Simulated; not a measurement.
# TiN+ (singlet): correlated methods under varied settings at distance Ti1–N2 = 1.211 Å

What do other methods and options give for TiN+ (singlet) at this geometry, and how long do they take?

Program: an electronic-structure code, Gaussian basis. Level of theory: the settings change from run to run. These are calculated values, not measurements.

52 further runs of the same task are left out: 26 for a known fault of the program, 1 for a mislabelled method, 19 that didn't finish, 6 set aside as unsound or not needed.

### 1 The system

The geometry derives from a PBE0/def2-TZVP stationary point (not a proven minimum). One bond is set to the value named and the two fragments are kept rigid.

2 atoms, charge 1, spin multiplicity 1.

Atoms are counted from 1 here; the program's logs count them from 0.

Bond lengths: Ti1–N2 1.211 Å.

### 2 CCSD(T)/def2-SVP

File in.yaml:

```yaml
crystal:
  periodic: [false, false, false]
  atoms:
    - {symbol: Ti, position_ang: [0.000000, 0.000000, 0.000000]}
    - {symbol: N, position_ang: [0.000000, 0.000000, 1.211000]}
basis:
  gaussian: {orbitals: def2-SVP}
total_charge: 1
magnetization: {spin_polarized: false}
hamiltonian: {xc: {name: PBE}}
correlation: {method: ccsd_t, electrons: all}
scf: {lower_state_search: full}
```

Command:

```
$ dft run in.yaml --threads 1 --pin off --events-out ev --progress --plain --max-ram 2393MiB
```

The log of the run (excerpt; [...] marks lines left out):

```text
Functional definition: PBE
  name "PBE"
  cite "Perdew, Burke & Ernzerhof, Phys. Rev. Lett. 77, 3865 (1996) doi:10.1103/PhysRevLett.77.3865"
  parent pbe
[...]
492 factors; integrals over basis functions are off by at most 1.1e-3 eV
[...]
mean field -24579.02508711 eV, -903.2625116899 hartree, gradient 2.3e-6 eV, S^2 0.000000; 3 other end points of the search recorded, 0 dependent functions left out
reference -24550.07826607 eV, -902.1987356372 hartree; 14, 14 occupied and 31, 31 virtual orbitals, 492 factors
second order -11.86392236 eV of doubles, -0.46050325 eV of singles
cycle   1  -10.98839517 eV  change     1.3e0 eV  update   1.1e-1
[...]
cycle   9  -11.56103319 eV  change    2.3e-5 eV  update   2.3e-5
perturbative correction -0.47840434 eV, -0.0175810352 hartree
Total energy: -24562.11770360 eV, -902.6411768059 hartree
```

It took 3.1 s on 1 thread of Arm Neoverse V1, shared host.

From the report: correlation -12.0394 eV; T1 0.009; largest double amplitude 0.06. The orbitals are Kohn-Sham ones, so correlation energy and T1 don't compare with those on Hartree-Fock orbitals.

### 3 HF/6-31G*

File in.yaml:

```yaml
crystal:
  periodic: [false, false, false]
  atoms:
    - {symbol: Ti, position_ang: [0.000000, 0.000000, 0.000000]}
    - {symbol: N, position_ang: [0.000000, 0.000000, 1.211000]}
basis:
  gaussian: {orbitals: "6-31G*", fitting: {mean_field: def2-universal-jkfit}, point_charges: [{charge: 0.50, position_ang: [4.676, -0.128, -0.136]}]}
total_charge: 1
magnetization: {spin_polarized: false}
hamiltonian: {xc: hf}
output: {orbitals: {seedname: orbitals}}
```

Same command.

The log of the run:

```text
Functional definition: HF
  name "HF"
  cite "Fock, Z. Phys. 61, 126 (1930) doi:10.1007/BF01340294"
  parent pbe
  exchange = exact_x
  correlation = 0
341 factors; integrals over basis functions are off by at most 1.7e-1 eV
mean field evaluation 1: about -24535.5143 eV, gradient 9.4e1 eV
mean field evaluation 2: about -24536.0451 eV, gradient 9.5e1 eV
mean field evaluation 4: about -24551.6982 eV, gradient 2.9e0 eV
mean field evaluation 8: about -24551.7472 eV, gradient 2.2e-4 eV
mean field -24551.74723056 eV, -902.2600689511 hartree, gradient 1.9e-5 eV, S^2 0.000000; 0 other end points of the search recorded, 0 dependent functions left out
reference -24551.74723056 eV, -902.2600689511 hartree; 14, 14 occupied and 37, 37 virtual orbitals, 341 factors
Total energy: -24551.74723056 eV, -902.2600689511 hartree
```

Run time: 0.21 s. Hardware: 1 thread of Arm Neoverse V1, shared host.

### 4 CCSD(T) on UHF/def2-SVP

File in.yaml:

```yaml
crystal:
  periodic: [false, false, false]
  atoms:
    - {symbol: Ti, position_ang: [0.000000, 0.000000, 0.000000]}
    - {symbol: N, position_ang: [0.000000, 0.000000, 1.211000]}
basis:
  gaussian: {orbitals: def2-SVP}
total_charge: 1
magnetization: {spin_polarized: true, initial_magnetization: 0}
correlation: {method: ccsd_t, electrons: all}
accuracy: high
scf: {lower_state_search: full}
```

Same command.

The log of the run (excerpt; [...] marks lines left out):

```text
Functional definition: HF
  name "HF"
  cite "Fock, Z. Phys. 61, 126 (1930) doi:10.1007/BF01340294"
  parent pbe
[...]
960 factors; integrals over basis functions are off by at most 4.2e-9 eV
[...]
mean field -24550.63058861 eV, -902.2190331165 hartree, gradient 1.3e-8 eV, S^2 0.000000; 6 other end points of the search recorded, 0 dependent functions left out
determinant -24550.63058861 eV, -902.2190331165 hartree, with singles and doubles -24561.69523349 eV, -902.6256513157 hartree
determinant -24547.26192348 eV, -902.0952369562 hartree, with singles and doubles -24557.73075145 eV, -902.4799592882 hartree
reference -24550.63058861 eV, -902.2190331165 hartree; 14, 14 occupied and 31, 31 virtual orbitals, 960 factors
second order -11.11018225 eV of doubles, -0.00000000 eV of singles
cycle   1  -11.06449541 eV  change    1.5e-4 eV  update   3.9e-4
[...]
cycle  15  -11.06449327 eV  change  -4.7e-10 eV  update   2.1e-9
perturbative correction -0.41725643 eV, -0.0153338911 hartree
Total energy: -24562.11233831 eV, -902.6409796354 hartree
```

Wall time 13 s (1 thread of Arm Neoverse V1, shared host).

From the report: ⟨S²⟩ of the determinant 0.000 (pure singlet: 0.00); correlation -11.4817 eV; T1 0.012; largest double amplitude 0.06.

### 5 All runs side by side

```
                             level  correlated  functions  energy (eV)    time
CCSD(T)/def2-SVP (on PBE orbitals)         all         45  -24562.1177   3.1 s
 HF/6-31G* (beside a point charge)                     51  -24551.7472  0.21 s
           CCSD(T) on UHF/def2-SVP         all         45  -24562.1123    13 s
```

### 6 What came out

| quantity | value |
| --- | --- |
| runs | 3 |
| quickest | HF/6-31G* (beside a point charge), 0.21 s |
| slowest | CCSD(T) on UHF/def2-SVP, 13 s |

What this shows: Total energies in different bases, with other cores or another treatment of relativity can't be set against each other. CCSD(T) on UHF/def2-SVP took 62 times as long as HF/6-31G* (beside a point charge); the jobs differ in more than the method.
